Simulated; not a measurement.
# Na3IrN6O12: field gradients as cell or settings change, part 3 of 4

More tests of how the quadrupolar parameters of Na3IrN6O12 respond to changes of cell, atoms or settings. The cell is a structure deposited in the COD. Its positions were relaxed in an earlier run. Planned: z stretched by -2 %, ions relaxed; a check of kind with precision with method with width; atom 9 (N) moved by 0.05 Å; atom 1 (Na) moved by 0.15 Å.

DFT, PBE, plane-wave PAW, default files, scalar-relativistic, as far as a step names no other. Earlier steps stand in the parts before.

**4. Atom 9 (N) moved by 0.05 Å**

input.yaml reads:

```yaml
crystal:
  lattice:
    - [3.9835060103, 2.2998782673, 4.9373822843]
    - [-3.9835060103, 2.2998782673, 4.9373822843]
    - [0.0, -4.5997565347, 4.9373822843]
  atoms:
    - { symbol: Na, position: [0.5, 0.5, 0.5] }
    - { symbol: Na, position: [0.2662957254, 0.2662957254, 0.2662957254] }
    - { symbol: Na, position: [0.7337042746, 0.7337042746, 0.7337042746] }
    - { symbol: Ir, position: [0.0, 0.0, 0.0] }
    - { symbol: "N", position: [0.2026655583, 0.2026655583, 0.8253751562] }
    - { symbol: "N", position: [0.8253751562, 0.2026655583, 0.2026655583] }
    - { symbol: "N", position: [0.2026655583, 0.8253751562, 0.2026655583] }
    - { symbol: "N", position: [0.7973344417, 0.7973344417, 0.1746248438] }
    - { symbol: "N", position: [0.8009578219, 0.178248224, 0.7900876813] }
    - { symbol: "N", position: [0.1746248438, 0.7973344417, 0.7973344417] }
    - { symbol: O, position: [0.2850110518, 0.2850110518, 0.9113751673] }
    - { symbol: O, position: [0.9113751673, 0.2850110518, 0.2850110518] }
    - { symbol: O, position: [0.2850110518, 0.9113751673, 0.2850110518] }
    - { symbol: O, position: [0.7149889482, 0.7149889482, 0.0886248327] }
    - { symbol: O, position: [0.7149889482, 0.0886248327, 0.7149889482] }
    - { symbol: O, position: [0.0886248327, 0.7149889482, 0.7149889482] }
    - { symbol: O, position: [0.242848562, 0.242848562, 0.6263224879] }
    - { symbol: O, position: [0.6263224879, 0.242848562, 0.242848562] }
    - { symbol: O, position: [0.242848562, 0.6263224879, 0.242848562] }
    - { symbol: O, position: [0.757151438, 0.757151438, 0.3736775121] }
    - { symbol: O, position: [0.757151438, 0.3736775121, 0.757151438] }
    - { symbol: O, position: [0.3736775121, 0.757151438, 0.757151438] }
kpoints:
  mp_grid: { grid: [4, 4, 4] }
scf:
  occupations: { method: fermi_dirac, width: 0.02 }
hamiltonian:
  xc: pbe
  pseudopotentials: { kind: paw }
output:
  forces: true
  stress: true
  populations: true
  efg:
    quadrupole_moments_barn: { Na: 0.104, Ir: 0.751, "N": 0.02044, O: -0.02558 }
    contact_densities: true
```

Run with:

```sh
$ dft run input.yaml --threads 4 --pin off --max-ram 8192MiB --backend cpu --events-out ev --progress --plain --runs-dir out
```

The program printed:

```text
Warning: RAYON_NUM_THREADS=4 ignored (pool sized by the plan → 4); use --threads N
Ir: output.efg is read without spin–orbit coupling, which moves field gradients at and beside such atoms by some per cent and up to a factor of two; PAW files take it under magnetization.noncollinear and magnetization.spin_orbit
Engine: dft, x86_64-unknown-linux-gnu
Pseudopotentials: kind: paw
Pseudopotential: Na, paw, valence charge 9, recommended cutoff 420 eV (normal), Na.paw
Pseudopotential: Ir, paw, valence charge 17, recommended cutoff 420 eV (normal), Ir.paw
Pseudopotential: N, paw, valence charge 5, recommended cutoff 420 eV (normal), N.paw
Pseudopotential: O, paw, valence charge 6, recommended cutoff 420 eV (normal), O.paw
Functional definition: PBE
  parameter kappa = 0.804
  parameter beta = 0.06672455060314922
  exchange = pbe_x(kappa = kappa, mu = beta*pi^2/3)
  correlation = pbe_c(beta = beta)
Crystal: 22 atoms, lattice volume = 271.405 Å³
Basis set: ecut = 420 eV, 5261 PW (Γ), exchange–correlation on 96×96×96 points (8 copies of the dense FFT grid, shifted against one another)
Bands: 95, of which v1, the nominal top of the filled ones, is band 73 counted from 1 (72 counted from 0)
Symmetry: 1 space group operations
Space group: P1 (ITA 1), of the structure as read, at distance tolerance 6.5e-5 Å
k-points: 36 of 64 (time reversal used)
Non-local potential: Na, projectors of the file, l = 0: 3, l = 1: 2, l = 2: 1
Non-local potential: Ir, projectors of the file, l = 0: 3, l = 1: 2, l = 2: 2, l = 3: 1
Non-local potential: N, projectors of the file, l = 0: 2, l = 1: 2, l = 2: 1
Non-local potential: O, projectors of the file, l = 0: 2, l = 1: 2, l = 2: 1
PAW form: soft (Blöchl's): semilocal exchange-correlation on the pseudo side does not see the compensation charge
PAW one-centre angular grid: Na, 110 points (default); XC on 64 Gauss nodes
PAW one-centre angular grid: Ir, 590 points (default); XC on 64 Gauss nodes
PAW one-centre angular grid: N, 110 points (default); XC on 64 Gauss nodes
PAW one-centre angular grid: O, 110 points (default); XC on 64 Gauss nodes
Initial density: superposition of atomic densities (neutral atoms: chi_scale 0, normalization atom), corrected by the library's trained network
Initial wavefunctions: pseudopotential atomic-orbital guess
Functional: x = pbe(κ = 0.804, μ = 0.2195149727645171), c = pbe(β = 0.06672455060314922)
SCF iter   1: F=—  HF=-25493.824042 eV  |F-HF|=—  |Δ(HF+E_count)|=         —  Δρ=6.22e-3  dr2=1.13e-1  ethr=1.77e-3  ⟨swp⟩=6.6  Hψ=13558  notcnv=0  defer=241
preconditioner: auto → Resta (q_TF=auto, 2.460 Å⁻¹)  ε∞=3.1  [insulator: Δε(μ)=2.581 eV  Ē_g=17.712 eV  σ=0.020 eV  W_gap=1.00  n_scr=68 (ndim 8)  ℏωp=25.9 eV  f_vac=0.161  D(μ)=0.00/eV (n_scr^D=0)  ε∞_Penn≈3.1]
SCF iter   2: F=—  HF=-25493.817668 eV  |F-HF|=—  |Δ(HF+E_count)|=   6.37e-3  Δρ=3.91e-3  dr2=3.77e-2  ethr=7.72e-5  ⟨swp⟩=3.0  Hψ=5249  notcnv=0  defer=504
SCF iter   3: F=—  HF=-25493.813893 eV  |F-HF|=—  |Δ(HF+E_count)|=   3.78e-3  Δρ=1.81e-3  dr2=4.61e-3  ethr=2.58e-5  ⟨swp⟩=2.0  Hψ=5688  notcnv=0  defer=504
SCF iter   4: F=—  HF=-25493.815293 eV  |F-HF|=—  |Δ(HF+E_count)|=   1.40e-3  Δρ=7.18e-4  dr2=1.19e-3  ethr=3.16e-6  ⟨swp⟩=2.0  Hψ=4486  notcnv=0  defer=504
SCF iter   5: F=—  HF=-25493.815188 eV  |F-HF|=—  |Δ(HF+E_count)|=   1.05e-4  Δρ=1.89e-4  dr2=1.13e-4  ethr=8.12e-7  ⟨swp⟩=2.0  Hψ=4772  notcnv=0  defer=504
SCF iter   6: F=—  HF=-25493.815216 eV  |F-HF|=—  |Δ(HF+E_count)|=   2.78e-5  Δρ=1.53e-4  dr2=6.64e-5  ethr=7.77e-8  ⟨swp⟩=2.0  Hψ=4573  notcnv=0  defer=504
SCF iter   7: F=—  HF=-25493.814941 eV  |F-HF|=—  |Δ(HF+E_count)|=   2.75e-4  Δρ=3.33e-5  dr2=2.32e-6  ethr=4.54e-8  ⟨swp⟩=2.0  Hψ=4752  notcnv=0  defer=504
SCF iter   8: F=—  HF=-25493.814942 eV  |F-HF|=—  |Δ(HF+E_count)|=   9.92e-7  Δρ=1.06e-5  dr2=2.38e-7  ethr=1.59e-9  ⟨swp⟩=2.0  Hψ=4342  notcnv=0  defer=504
SCF iter   9: F=-25493.814942 eV  HF=-25493.814942 eV  |F-HF|=3.54e-8  |Δ(HF+E_count)|=   2.01e-7  Δρ=4.97e-6  dr2=6.07e-8  ethr=6.85e-11  ⟨swp⟩=14.7  Hψ=16277  notcnv=0
SCF 1 converged in 9 iterations: F = -25493.814942 eV  dr2 = 6.07e-8
SCF converged after 9 iterations
Free energy (F): -25493.814942 eV
Harris-Foulkes:  -25493.814942 eV  (|F-HF|=3.54e-8)
Internal energy: -25493.814942 eV  (E = F + TS)
E sigma→0 (E₀):  -25493.814942 eV
Fermi energy:    4.524147 eV
--- Per-component energies (eV) ---
  E_band       = -1642.879022
  E_kinetic    = 3858.879862
  E_local      = -13638.555725  (includes V_loc(G=0)·N_el)
  E_nonlocal   = 1273.627412
  E_hartree    = 4884.173580
  E_xc         = -1612.399282
  E_vxc        = -2013.111973  (∫ρ·V_xc dr)
  E_paw        = -12671.135390  (= ΣΔE_a)
  E_vpaw       = -892.096556  (= ΣTr[D̂ρ^β])
  E_aug_tail   = 0.030211  (compensation charges beyond the density's cutoff)
  E_ewald      = -7588.435610
  E_smearing   = -0.000000  (= −TS)
  E_closure    = -0.000000  (closes the sum)
  Σ components = -25493.814942   (vs F -25493.814942, Δ=0.00e0)
--- Forces (eV/Å), atoms counted from 1 ---
  atom   1  Na    -0.01901327     0.00644250    -0.01707759
  atom   2  Na     0.00532441     0.00444475     0.00126318
  atom   3  Na    -0.01848655     0.01532669     0.01575337
  atom   4  Ir     0.06141453     0.31848420     0.00990316
  atom   5  N      0.01478744    -0.03526399     0.01486922
  atom   6  N      0.02400142     0.03289213    -0.04704976
  atom   7  N     -0.07060423    -0.11801229    -0.01296570
  atom   8  N     -0.03183116     0.05770001     0.00235105
  atom   9  N      0.94165919    -1.24981393    -0.21069355
  atom  10  N     -0.01371515    -0.02091472     0.00774455
  atom  11  O      0.00035869     0.00995428     0.00425897
  atom  12  O     -0.00869244    -0.00615083     0.01712526
  atom  13  O      0.00845580     0.02452622    -0.00913833
  atom  14  O      0.00718486    -0.01252761    -0.01567242
  atom  15  O     -0.13987590     0.29889039    -0.04443046
  atom  16  O      0.00703633     0.00312933    -0.00053645
  atom  17  O     -0.00420458     0.02951331    -0.00338925
  atom  18  O     -0.02342282    -0.00422339    -0.00583717
  atom  19  O      0.02750659     0.01234494    -0.00431771
  atom  20  O      0.00611215    -0.02855545     0.00221052
  atom  21  O     -0.79655622     0.64961678     0.29320985
  atom  22  O      0.02255986     0.01243823     0.00267580
  max |Σ_I F_I| component: 2.57e-4 eV/Å
--- Stress (GPa, compression-positive) ---
        2.340128      -0.196268      -0.159572
       -0.196268       1.903717       0.157158
       -0.159572       0.157159       1.938447
  P = ⅓ Tr σ = 2.0608 GPa (20.608 kbar)
--- PAW observables at the nuclei: V_zz in 10²¹ V/m², potentials from the cell's mean, atoms counted from 1 ---
  atom   1  Na V_zz =    -0.265563   η = 0.0991   by run symmetry: allowed   C_q = -0.6678 MHz
            electrostatic potential = -977.203582 V   contact ρ = 5903.948251 e/Å³
  atom   2  Na V_zz =    -0.815996   η = 0.0085   by run symmetry: allowed   C_q = -2.0520 MHz
            electrostatic potential = -977.276327 V   contact ρ = 5903.943746 e/Å³
  atom   3  Na V_zz =    -0.823395   η = 0.0430   by run symmetry: allowed   C_q = -2.0706 MHz
            electrostatic potential = -977.258276 V   contact ρ = 5903.936977 e/Å³
  atom   4  Ir V_zz =    -2.559864   η = 0.6685   by run symmetry: allowed   C_q = -46.4848 MHz
            electrostatic potential = -15771.162708 V   contact ρ = 11166031.800990 e/Å³
  atom   5  N  V_zz =    -5.912188   η = 0.0234   by run symmetry: allowed   C_q = -2.9220 MHz
            electrostatic potential = -505.155606 V   contact ρ = 1415.199386 e/Å³
  atom   6  N  V_zz =    -5.924518   η = 0.0223   by run symmetry: allowed   C_q = -2.9281 MHz
            electrostatic potential = -505.157238 V   contact ρ = 1415.198375 e/Å³
  atom   7  N  V_zz =    -5.881363   η = 0.0234   by run symmetry: allowed   C_q = -2.9068 MHz
            electrostatic potential = -505.152481 V   contact ρ = 1415.203986 e/Å³
  atom   8  N  V_zz =    -5.925945   η = 0.0214   by run symmetry: allowed   C_q = -2.9288 MHz
            electrostatic potential = -505.164631 V   contact ρ = 1415.200877 e/Å³
  atom   9  N  V_zz =    -6.082877   η = 0.0093   by run symmetry: allowed   C_q = -3.0064 MHz
            electrostatic potential = -505.138609 V   contact ρ = 1415.066838 e/Å³
  atom  10  N  V_zz =    -5.919836   η = 0.0214   by run symmetry: allowed   C_q = -2.9258 MHz
            electrostatic potential = -505.155540 V   contact ρ = 1415.202556 e/Å³
  atom  11  O  V_zz =   -19.992111   η = 0.6420   by run symmetry: allowed   C_q = +12.3656 MHz
            electrostatic potential = -617.783605 V   contact ρ = 2159.875065 e/Å³
  atom  12  O  V_zz =   -19.966918   η = 0.6460   by run symmetry: allowed   C_q = +12.3500 MHz
            electrostatic potential = -617.784533 V   contact ρ = 2159.848997 e/Å³
  atom  13  O  V_zz =   -19.951073   η = 0.6477   by run symmetry: allowed   C_q = +12.3402 MHz
            electrostatic potential = -617.785850 V   contact ρ = 2159.876625 e/Å³
  atom  14  O  V_zz =   -19.993102   η = 0.6433   by run symmetry: allowed   C_q = +12.3662 MHz
            electrostatic potential = -617.794908 V   contact ρ = 2159.856433 e/Å³
  atom  15  O  V_zz =   -19.941142   η = 0.6580   by run symmetry: allowed   C_q = +12.3340 MHz
            electrostatic potential = -617.818417 V   contact ρ = 2159.875623 e/Å³
  atom  16  O  V_zz =   -19.976505   η = 0.6439   by run symmetry: allowed   C_q = +12.3559 MHz
            electrostatic potential = -617.784121 V   contact ρ = 2159.869309 e/Å³
  atom  17  O  V_zz =   -19.770355   η = 0.7398   by run symmetry: allowed   C_q = +12.2284 MHz
            electrostatic potential = -617.821298 V   contact ρ = 2159.416579 e/Å³
  atom  18  O  V_zz =   -19.764444   η = 0.7375   by run symmetry: allowed   C_q = +12.2247 MHz
            electrostatic potential = -617.824414 V   contact ρ = 2159.425881 e/Å³
  atom  19  O  V_zz =   -19.753681   η = 0.7417   by run symmetry: allowed   C_q = +12.2181 MHz
            electrostatic potential = -617.825422 V   contact ρ = 2159.420966 e/Å³
  atom  20  O  V_zz =   -19.748781   η = 0.7411   by run symmetry: allowed   C_q = +12.2150 MHz
            electrostatic potential = -617.830137 V   contact ρ = 2159.409570 e/Å³
  atom  21  O  V_zz =   -19.488475   η = 0.6864   by run symmetry: allowed   C_q = +12.0540 MHz
            electrostatic potential = -617.689717 V   contact ρ = 2159.178318 e/Å³
  atom  22  O  V_zz =   -19.776702   η = 0.7388   by run symmetry: allowed   C_q = +12.2323 MHz
            electrostatic potential = -617.822526 V   contact ρ = 2159.411813 e/Å³
--- Band table (eV; the first three rows and the last of 36) ---
  k-point 0: bands = ["-88.2989", "-45.9842", "-45.9671", "-45.9499", "-45.2709", "-45.2575", "-45.1094", "-21.4986", "-21.3285", "-21.2373", "-21.1939", "-21.1566", "-21.1479", "-17.9799", "-17.9603", "-17.9571", "-17.9550", "-17.9396", "-17.9390", "-17.8654", "-17.8636", "-17.8533", "-16.9752", "-16.8115", "-16.7403", "-16.7188", "-16.6926", "-16.6828", "-8.0605", "-7.2401", "-7.2064", "-6.9840", "-6.8933", "-6.8708", "-5.0507", "-4.2081", "-4.1893", "-4.0138", "-3.9864", "-3.9230", "-3.8959", "-3.8391", "-3.8015", "-3.6711", "-3.6283", "-3.5244", "-3.4871", "-3.4852", "-3.4825", "-2.8967", "-2.8687", "-2.6690", "0.8169", "0.9160", "0.9483", "1.2980", "1.3501", "1.3623", "1.4564", "1.4818", "1.5058", "1.7242", "1.7368", "1.8061", "2.0422", "2.3014", "2.3211", "2.6094", "2.6353", "2.7768", "2.7953", "2.8414", "2.9102", "6.0088", "6.0303", "6.2352", "6.5456", "6.5516", "6.6266", "7.7093", "7.7392", "9.7621", "11.6381", "11.9167", "12.4753", "12.9092", "12.9624", "12.9798", "14.0535", "14.1205", "14.1370", "14.1564", "14.3465", "14.3955", "14.4165"]
  k-point 1: bands = ["-88.2989", "-45.9842", "-45.9671", "-45.9499", "-45.2709", "-45.2575", "-45.1094", "-21.4886", "-21.3271", "-21.2436", "-21.1956", "-21.1640", "-21.1502", "-17.9762", "-17.9583", "-17.9505", "-17.9391", "-17.9374", "-17.9223", "-17.8653", "-17.8637", "-17.8548", "-16.9739", "-16.8181", "-16.7598", "-16.7261", "-16.7005", "-16.6909", "-7.9803", "-7.2947", "-7.2586", "-7.0212", "-6.8749", "-6.8125", "-4.9802", "-4.2338", "-4.2017", "-4.0964", "-3.9934", "-3.9241", "-3.8962", "-3.8236", "-3.7639", "-3.7219", "-3.6109", "-3.5334", "-3.5058", "-3.4691", "-3.3840", "-2.9618", "-2.8551", "-2.7234", "0.8719", "0.9907", "1.0201", "1.2373", "1.2926", "1.3659", "1.4281", "1.4568", "1.6165", "1.6545", "1.7587", "1.8566", "1.9451", "2.2919", "2.3508", "2.5765", "2.5981", "2.6214", "2.8514", "2.9293", "3.0303", "5.9331", "6.0238", "6.1639", "6.5527", "6.5818", "6.6687", "7.6477", "7.6908", "10.0736", "11.5994", "12.0233", "12.4185", "12.5700", "12.8435", "13.1071", "13.5746", "13.7785", "13.9179", "14.2611", "14.4198", "14.5637", "14.8690"]
  k-point 2: bands = ["-88.2989", "-45.9842", "-45.9671", "-45.9499", "-45.2709", "-45.2575", "-45.1094", "-21.4775", "-21.3272", "-21.2485", "-21.1976", "-21.1720", "-21.1526", "-17.9754", "-17.9583", "-17.9480", "-17.9390", "-17.9138", "-17.8981", "-17.8654", "-17.8647", "-17.8575", "-16.9728", "-16.8280", "-16.7848", "-16.7283", "-16.7072", "-16.6978", "-7.8787", "-7.3316", "-7.2979", "-7.1515", "-6.8026", "-6.7629", "-4.9102", "-4.2439", "-4.2134", "-4.1718", "-3.9851", "-3.9208", "-3.9190", "-3.8254", "-3.8158", "-3.6351", "-3.5905", "-3.5738", "-3.5040", "-3.4744", "-3.2946", "-3.0297", "-2.8408", "-2.7872", "0.9059", "1.1002", "1.1431", "1.1698", "1.1759", "1.2623", "1.3917", "1.5911", "1.6227", "1.7248", "1.7965", "1.8570", "2.0641", "2.1896", "2.2650", "2.3496", "2.5805", "2.6223", "2.8940", "2.9328", "3.2159", "5.8583", "5.9898", "6.2208", "6.4327", "6.5958", "6.7540", "7.5870", "7.6458", "10.8355", "10.8492", "12.1709", "12.4235", "12.6640", "12.7305", "13.3005", "13.3564", "13.5148", "13.5571", "14.0996", "14.6004", "14.8742", "14.9481"]
  k-point 35: bands = ["-88.2989", "-45.9842", "-45.9671", "-45.9499", "-45.2709", "-45.2575", "-45.1094", "-21.4619", "-21.2957", "-21.2319", "-21.2080", "-21.2031", "-21.1970", "-17.9220", "-17.9196", "-17.9035", "-17.9030", "-17.9006", "-17.8844", "-17.8686", "-17.8653", "-17.8640", "-17.0332", "-16.8703", "-16.7948", "-16.7616", "-16.7374", "-16.7199", "-7.8188", "-7.3477", "-7.3137", "-7.0315", "-6.7835", "-6.7673", "-4.7964", "-4.3115", "-4.3097", "-4.2111", "-4.2052", "-4.0968", "-4.0108", "-3.8165", "-3.8065", "-3.5367", "-3.4222", "-3.3869", "-3.2834", "-3.2371", "-3.2209", "-3.1570", "-3.0672", "-3.0516", "0.8521", "1.0579", "1.0756", "1.1911", "1.2532", "1.2568", "1.2578", "1.5677", "1.6265", "1.7093", "1.8603", "1.8655", "1.9997", "2.0940", "2.3620", "2.3908", "2.6525", "2.6873", "2.8287", "3.2079", "3.2411", "5.8129", "5.8469", "6.4717", "6.4900", "6.5196", "6.5589", "7.6756", "7.7193", "11.0539", "11.2584", "12.0916", "12.1506", "12.5818", "12.6209", "12.8000", "12.8155", "13.0159", "13.8896", "13.9085", "14.7482", "14.8429", "14.8730"]
--- Löwdin populations: 22 sites ---
  site symbol       q [e]
     0     Na      8.3216
     1     Na      8.2600
     2     Na      8.2597
     3     Ir     16.0650
     4      N      4.6145
     5      N      4.6147
     6      N      4.6131
     7      N      4.6142
     8      N      4.6047
     9      N      4.6138
    10      O      6.3394
    11      O      6.3415
    12      O      6.3394
    13      O      6.3405
    14      O      6.3465
    15      O      6.3397
    16      O      6.3798
    17      O      6.3794
    18      O      6.3793
    19      O      6.3801
    20      O      6.3614
    21      O      6.3798
  spilling = 0.007617 (of n_electrons = 146.000000)
```

Wall time 15 s (4 threads of Intel Xeon 6975P-C (Granite Rapids), shared host); peak memory 1.3 GiB.

The run ends with gap on the mesh 2.57 eV, largest force 1.579 eV/Å, pressure 2.1 GPa.

Against step 1 (V_zz in 10²¹ V/m²; 12 of 17 rows, with the four largest changes of size):

```csv
site,atoms,"V_zz, PBE relaxed","V_zz, moved","η, PBE relaxed","η, moved"
Na1,1,-0.27,-0.27,0.00,0.10
Na2,2,-0.81,-0.82,0.00,0.01
Na2,3,-0.81,-0.82,0.00,0.04
Ir,4,-2.56,-2.56,0.00,0.67
N,5,-5.90,-5.91,0.02,0.02
N,"6, 8",-5.90,-5.92,0.02,0.02
N,7,-5.90,-5.88,0.02,0.02
N,9,-5.90,-6.08,0.02,0.01
N,10,-5.90,-5.92,0.02,0.02
O11,13,-19.99,-19.95,0.64,0.65
O11,15,-19.99,-19.94,0.64,0.66
O17,21,-19.78,-19.49,0.74,0.69
```

The sizes of the gradients above 0.15 moved by 0.2 % in the median, 3 % at the site that moves most (small gradients counted from 0.15; N, -5.90 to -6.08).

(Continued in part 4 of 4.)
